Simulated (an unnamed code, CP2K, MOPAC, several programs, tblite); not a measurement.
## Many methods on one cell: ScCuSe2 (C2/m)

ScCuSe2 (C2/m) from a database structure, relaxed with r2SCAN in the unnamed code, was computed with several methods. Space group C2/m (No. 12), monoclinic; a = 14.280 Å, b = 3.899 Å, c = 6.718 Å, β = 117.4° in the conventional setting, 20.76 Å³ an atom. Sc is surrounded by 6 Se at 2.68–2.78 Å; Cu is surrounded by 4 Se at 2.42–2.45 Å; Se is surrounded by 2 Cu at 2.43–2.45 Å and 3 Sc at 2.70–2.78 Å; Se is surrounded by 2 Cu at 2.42 Å and 3 Sc at 2.68–2.74 Å. The values are computed, spin-unpolarised, and not measurements.

```xyz
8
Lattice="7.1398 -1.9496 -0.0049 7.1398 1.9496 -0.0049 -3.0841 0.0000 5.9686" Properties=species:S:1:pos:R:3 pbc="T T T"
Sc    8.4497    0.0000    4.5621
Sc    2.7459    0.0000    1.3966
Cu    5.9522    0.0000    0.6118
Cu    5.2434    0.0000    5.3469
Se    3.1361    0.0000    4.1466
Se   11.8129    0.0000    1.2636
Se    8.0594    0.0000    1.8121
Se   -0.6174    0.0000    4.6952
```

Gaps and times are for a single point on this cell; volume and bulk modulus come from each method's own relaxation or energy curve at fixed shape, which is too stiff where a cell has free coordinates or axes. Times are rough, from shared hosts (Arm Neoverse V1), and each method has its own mesh and cell size. A dagger marks a closed or tiny gap in a crystal that DFT finds insulating: a failure of the method or a wrong SCF state. A double dagger marks a value from a curve with shape and coordinates held. PM7 (MOPAC): levels, charges or heat of formation failed a check of plausibility, so no values are given. PM7 (MOPAC), GFN1-xTB (tblite) treat a cluster of cells at its zone centre, which samples few k points: where these miss a band edge, the gap comes out too large for that reason alone. Gaps from k meshes are read at a limited set of points (mesh, symmetry points, PBE's band edges), so each method's own least gap may be somewhat smaller. xTB and the PM methods were fitted mostly to molecules, and can miss a solid's gap by electronvolts. Minimal bases can be far off for gaps. d marks a direct gap, i an indirect one (no mark: not told apart), a dash a value that wasn't computed or didn't pass its checks.

```
                          method              kind  gap (eV)  own volume (Å³/atom)  bulk modulus (GPa)  atoms computed  processor time
light PBE (260 eV, its own mesh)  light plane-wave    0.68 i                     –                   –               8            11 s
               GFN1-xTB (tblite)     tight binding     0.11†                20.99‡                 58‡              96
                  PBE/SZV (CP2K)       small basis    0.55 i                22.01‡                 73‡               8
                             PBE         semilocal    0.65 i                 21.05                 74‡               8            79 s
                     PM7 (MOPAC)    semi-empirical         –                     –                   –              96
                 PBE/DZVP (CP2K)       small basis    0.66 i                21.29‡                 75‡               8
                          r2SCAN         semilocal    0.90 i                 20.76                 81‡               8         3.1 min
```

Against r2SCAN (0.90 eV) and with closed or daggered gaps left aside, the nearest gap at the points sampled is that of light PBE (260 eV, its own mesh) (-0.22 eV) and the farthest that of PBE/SZV (CP2K) (-0.35 eV). r2SCAN is only a yardstick of convenience: semilocal gaps usually lie below measured ones, which GLLB-SC and hybrids aim to mend.

Volumes against r2SCAN's: PBE +1.4 %.

Runs without a result: GFN2-xTB (tblite) (single point), GLLB-SC (GPAW) (single point).

The runs are scalar-relativistic, without spin-orbit coupling.
